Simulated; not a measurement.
# Si: symmetry broken, then relaxed

This session takes Si and sets out to disturb the structure and relax it again.

Method: DFT LDA, scalar-relativistic, plane waves, PAW.

2 further runs of the same task are left out: 2 set aside as unsound or not needed.

## Step 1: Starting point

It takes space group P6/mmm (No. 191, hexagonal). The conventional cell has a = 2.608 Å, b = 2.608 Å, c = 2.471 Å, α = 90.00°, β = 90.00°, γ = 120.00°. Si (site symmetry 6/mmm) is surrounded by 8 Si at 2.47 to 2.61 Å.

Structure file:

```
CELL_PARAMETERS angstrom
2.60849 0.00000 0.00000
1.30425 -2.25902 -2.47076
1.30425 2.25902 -2.47076
ATOMIC_POSITIONS crystal
Si 0.00000 0.00000 0.00000
Si 0.50000 0.50000 0.50000
```

It goes back to an entry of the Materials Project, which need not be the stable form.

It is built from the cell relaxed beforehand with the same method (14.56 Å³/atom).

## Step 2: The reference: the undisturbed cell on the scan's mesh

File input.yaml:

```yaml
crystal:
  lattice:
    - [2.6084913958, 0.0, 0.0]
    - [1.3042456979, -2.2590198143, -2.4707612611]
    - [1.3042456979, 2.2590198144, -2.4707612611]
  atoms:
    - { symbol: Si, position: [0.0, 0.0, 0.0] }
    - { symbol: Si, position: [0.5, 0.5, 0.5] }
basis:
  ecutwfc: 420
kpoints:
  mp_grid: { grid: [14, 14, 14] }
hamiltonian:
  xc: lda
scf:
  occupations: { method: gaussian, width: 0.15 }
output:
  forces: true
  stress: true
  eigenvalues: true
```

The run is started by

```bash
$ dft run input.yaml --threads 1 --pin off --max-ram 2560MiB --backend cpu --events-out ev --progress --plain --runs-dir out
```

What it wrote:

```text
Warning: RAYON_NUM_THREADS=1 ignored (pool sized by the plan → 1); use --threads N
Engine: dft, aarch64-unknown-linux-gnu
Pseudopotentials: kind: paw
Pseudopotential: Si, paw, valence charge 4, recommended cutoff 420 eV (normal), Si.paw
Functional definition: SPW92
  exchange = slater_x
  correlation = pw_c
Crystal: 2 atoms, lattice volume = 29.119 Å³
Basis set: ecut = 420 eV, 559 PW (Γ)
Bands: 8, of which v1, the nominal top of the filled ones, is band 4 counted from 1 (3 counted from 0)
Symmetry: 16 space group operations
Space group: P6/mmm (ITA 191), of the structure as read, at distance tolerance 3.1e-5 Å
k-points: 428 of 2744
Non-local potential: Si, projectors of the file, l = 0: 2, l = 1: 2, l = 2: 2
PAW form: soft (Blöchl's): semilocal exchange-correlation on the pseudo side does not see the compensation charge
PAW frozen core: Si, regenerated for the run's functional, and the local potential with it (the file was generated under x = pbe(κ = 0.804, μ = 0.2195149727645171), c = pbe(β = 0.06672455060314922))
PAW one-centre angular grid: Si, 110 points (default); XC on 64 Gauss nodes
Initial density: superposition of atomic densities (neutral atoms: chi_scale 0, normalization atom), corrected by the library's trained network
Initial wavefunctions: pseudopotential atomic-orbital guess
Functional: x = slater, c = lda
SCF iter   1: F=—  HF=-1216.858890 eV  |F-HF|=—  |Δ(HF+E_count)|=         —  Δρ=5.04e-3  dr2=6.56e-3  ethr=1.77e-3  ⟨swp⟩=5.0  Hψ=26618  notcnv=0
preconditioner: auto → none  [metal: Δε(μ)=0.017 eV  Ē_g=10.361 eV  σ=0.150 eV  W_gap=0.06  n_scr=4 (ndim 8)  ℏωp=19.5 eV  f_vac=0.000  D(μ)=0.83/eV (n_scr^D=4)  sad-step TF]
SCF iter   2: F=—  HF=-1216.856808 eV  |F-HF|=—  |Δ(HF+E_count)|=   2.08e-3  Δρ=2.96e-3  dr2=2.39e-3  ethr=8.20e-5  ⟨swp⟩=1.0  Hψ=6848  notcnv=0
SCF iter   3: F=—  HF=-1216.855674 eV  |F-HF|=—  |Δ(HF+E_count)|=   1.13e-3  Δρ=1.28e-4  dr2=4.45e-6  ethr=2.99e-5  ⟨swp⟩=2.0  Hψ=5091  notcnv=0
SCF iter   4: F=—  HF=-1216.855672 eV  |F-HF|=—  |Δ(HF+E_count)|=   2.44e-6  Δρ=2.14e-5  dr2=1.41e-7  ethr=5.56e-8  ⟨swp⟩=2.2  Hψ=4964  notcnv=0
iter 5 did not close the SCF: its close was put off for the readings that it lacked (scf_convergence_deferred on its scf_iter line)
SCF iter   5: F=-1216.855672 eV  HF=-1216.855672 eV  |F-HF|=1.63e-10  |Δ(HF+E_count)|=   7.38e-8  Δρ=1.03e-6  dr2=2.84e-10  ethr=1.76e-9  ⟨swp⟩=2.5  Hψ=5185  notcnv=0
SCF iter   6: F=-1216.855672 eV  HF=-1216.855672 eV  |F-HF|=9.09e-13  |Δ(HF+E_count)|=  1.43e-10  Δρ=1.22e-7  dr2=3.10e-12  ethr=3.55e-12  ⟨swp⟩=1.5  Hψ=11214  notcnv=0
the search or the solves at the SCF's close seem to have found levels that the self-consistency loop had missed (the run counts 2). By its estimate they hold under 1e-12 electrons; where the run keeps them, the occupations were computed again with them
SCF 1 converged in 6 iterations: F = -1216.855672 eV  dr2 = 3.10e-12
SCF converged after 6 iterations
Free energy (F): -1216.855672 eV
Harris-Foulkes:  -1216.855672 eV  (|F-HF|=9.09e-13)
Internal energy: -1216.846318 eV  (E = F + TS)
E sigma→0 (E₀):  -1216.850995 eV
Entropy (-TS):   -0.009354 eV (-4.677 meV/atom)
Fermi energy:    10.148230 eV
--- Per-component energies (eV) ---
  E_band       = 36.211388
  E_kinetic    = 83.885240
  E_local      = -3.049431  (includes V_loc(G=0)·N_el)
  E_nonlocal   = 53.254786
  E_hartree    = 2.139394
  E_xc         = -111.758052
  E_vxc        = -97.018383  (∫ρ·V_xc dr)
  E_paw        = -971.604684  (= ΣΔE_a)
  E_vpaw       = -5.139623  (= ΣTr[D̂ρ^β])
  E_aug_tail   = 0.000012  (compensation charges beyond the density's cutoff)
  E_ewald      = -269.882244
  E_core_change = 0.168661  (= ΣΔE_core)
  E_smearing   = -0.009354  (= −TS)
  E_closure    = 0.000000  (closes the sum)
  Σ components = -1216.855672   (vs F -1216.855672, Δ=0.00e0)
--- Forces (eV/Å), atoms counted from 1 ---
  atom   1  Si     0.00000000    -0.00000000    -0.00000000
  atom   2  Si    -0.00000000    -0.00000000     0.00000000
  max |Σ_I F_I| component: 3.94e-31 eV/Å
--- Stress (GPa, compression-positive) ---
        1.385327       0.000000       0.000000
        0.000000       0.750493       0.000000
        0.000000       0.000000      -2.192301
  P = ⅓ Tr σ = -0.0188 GPa (-0.188 kbar)
--- Band table (eV; the first three rows and the last of 428) ---
  k-point 0: bands = ["-4.0264", "7.1374", "8.0646", "8.1808", "11.6130", "17.6125", "17.9195", "18.9199"]
  k-point 1: bands = ["-3.9606", "6.3588", "7.7812", "9.0057", "12.0771", "16.4141", "18.8321", "18.9448"]
  k-point 2: bands = ["-3.7635", "5.0218", "7.8847", "9.6681", "13.3251", "15.1233", "18.6206", "18.7466"]
  k-point 427: bands = ["3.7525", "3.7525", "4.9085", "4.9085", "14.0296", "14.0296", "16.2879", "16.2879"]
```

It took 7.7 s on 1 thread of Arm Neoverse V2, shared host; peak memory 0.36 GiB.

The cell is repeated 2 times, 2 atoms in all. Reference values: F = -1216.8557 eV; pressure -0.02 GPa; largest force 0.000 eV/Å; gap on the mesh none (metal).

## Step 3: The disturbance

All atoms moved at random, sigma 0.25 Å a component. Displacements in the unstrained cell, with the mean shift removed:

| atom | ux (Å) | uy (Å) | uz (Å) |
| --- | --- | --- | --- |
| Si1 | 0.163 | -0.239 | 0.231 |
| Si2 | -0.163 | 0.239 | -0.231 |

## Step 4: The disturbed cell, one point

input.yaml: that of step 2 with these lines changed.

```diff
@@ -6,4 +6,4 @@
   atoms:
-    - { symbol: Si, position: [0.0, 0.0, 0.0] }
-    - { symbol: Si, position: [0.5, 0.5, 0.5] }
+    - { symbol: Si, position: [0.1090485433, 0.006081762, -0.0995359125] }
+    - { symbol: Si, position: [0.3909514567, 0.493918238, 0.5995359125] }
 basis:
```

The run is started by

```bash
$ dft run input.yaml --threads 1 --pin off --max-ram 2560MiB --backend cpu --events-out ev --progress --plain --runs-dir out
```

What it wrote:

```text
Warning: RAYON_NUM_THREADS=1 ignored (pool sized by the plan → 1); use --threads N
[... 6 set-up lines as earlier in the session ...]
Crystal: 2 atoms, lattice volume = 29.119 Å³
Basis set: ecut = 420 eV, 559 PW (Γ)
Bands: 8, of which v1, the nominal top of the filled ones, is band 4 counted from 1 (3 counted from 0)
Symmetry: 2 space group operations
Space group: P-1 (ITA 2), of the structure as read, at distance tolerance 3.1e-5 Å
k-points: 1376 of 2744
[... 7 set-up lines as earlier in the session ...]
SCF iter   1: F=—  HF=-1215.463604 eV  |F-HF|=—  |Δ(HF+E_count)|=         —  Δρ=5.40e-3  dr2=6.88e-3  ethr=1.77e-3  ⟨swp⟩=5.1  Hψ=91031  notcnv=0
preconditioner: auto → none  [metal: Δε(μ)=0.002 eV  Ē_g=10.511 eV  σ=0.150 eV  W_gap=0.01  n_scr=4 (ndim 8)  ℏωp=19.5 eV  f_vac=0.000  D(μ)=0.80/eV (n_scr^D=4)  sad-step TF]
SCF iter   2: F=—  HF=-1215.462102 eV  |F-HF|=—  |Δ(HF+E_count)|=   1.50e-3  Δρ=3.04e-3  dr2=2.19e-3  ethr=8.60e-5  ⟨swp⟩=1.0  Hψ=22016  notcnv=0
SCF iter   3: F=—  HF=-1215.461299 eV  |F-HF|=—  |Δ(HF+E_count)|=   8.03e-4  Δρ=4.38e-4  dr2=9.35e-5  ethr=2.73e-5  ⟨swp⟩=2.0  Hψ=16436  notcnv=0
SCF iter   4: F=—  HF=-1215.461265 eV  |F-HF|=—  |Δ(HF+E_count)|=   3.41e-5  Δρ=1.09e-4  dr2=2.90e-6  ethr=1.17e-6  ⟨swp⟩=2.1  Hψ=15345  notcnv=0
SCF iter   5: F=—  HF=-1215.461264 eV  |F-HF|=—  |Δ(HF+E_count)|=   7.06e-7  Δρ=2.76e-5  dr2=3.33e-7  ethr=3.63e-8  ⟨swp⟩=2.5  Hψ=16352  notcnv=0
SCF iter   6: F=-1215.461264 eV  HF=-1215.461264 eV  |F-HF|=3.32e-8  |Δ(HF+E_count)|=   1.01e-7  Δρ=1.08e-5  dr2=4.70e-8  ethr=1.25e-9  ⟨swp⟩=5.5  Hψ=57226  notcnv=0
SCF 1 converged in 6 iterations: F = -1215.461264 eV  dr2 = 4.70e-8
SCF converged after 6 iterations
Free energy (F): -1215.461264 eV
Harris-Foulkes:  -1215.461264 eV  (|F-HF|=3.32e-8)
Internal energy: -1215.452216 eV  (E = F + TS)
E sigma→0 (E₀):  -1215.456740 eV
Entropy (-TS):   -0.009048 eV (-4.524 meV/atom)
Fermi energy:    10.106121 eV
--- Per-component energies (eV) ---
  E_band       = 32.944163
  E_kinetic    = 88.475707
  E_local      = -22.092676  (includes V_loc(G=0)·N_el)
  E_nonlocal   = 56.360814
  E_hartree    = 7.432923
  E_xc         = -113.351391
  E_vxc        = -98.911420  (∫ρ·V_xc dr)
  E_paw        = -972.366407  (= ΣΔE_a)
  E_vpaw       = -5.753401  (= ΣTr[D̂ρ^β])
  E_aug_tail   = 0.000012  (compensation charges beyond the density's cutoff)
  E_ewald      = -260.079859
  E_core_change = 0.168661  (= ΣΔE_core)
  E_smearing   = -0.009048  (= −TS)
  E_closure    = 0.000000  (closes the sum)
  Σ components = -1215.461264   (vs F -1215.461264, Δ=0.00e0)
--- Forces (eV/Å), atoms counted from 1 ---
  atom   1  Si    -0.81944708     3.12141167    -3.19652263
  atom   2  Si     0.81944708    -3.12141167     3.19652263
  max |Σ_I F_I| component: 0.00e0 eV/Å
--- Stress (GPa, compression-positive) ---
       15.631338     -13.388653      -5.510788
      -13.388653      27.620336      12.788804
       -5.510788      12.788805      34.517084
  P = ⅓ Tr σ = 25.9229 GPa (259.229 kbar)
--- Band table (eV; the first three rows and the last of 1376) ---
  k-point 0: bands = ["-4.5923", "6.3262", "8.0240", "8.7194", "10.1216", "17.5618", "18.0574", "18.4016"]
  k-point 1: bands = ["-4.5389", "6.2921", "7.0309", "9.2760", "10.7363", "17.0721", "17.5969", "18.7763"]
  k-point 2: bands = ["-4.3814", "5.4644", "6.5796", "9.5989", "12.0647", "16.1119", "17.4376", "18.6415"]
  k-point 1375: bands = ["1.7621", "1.8244", "7.5772", "8.6285", "9.0396", "11.3487", "13.9568", "15.2336"]
```

Run time: 19 s. Hardware: 1 thread of Arm Neoverse V2, shared host; peak memory 0.6 GiB.

(Continued in part 2 of 2.)
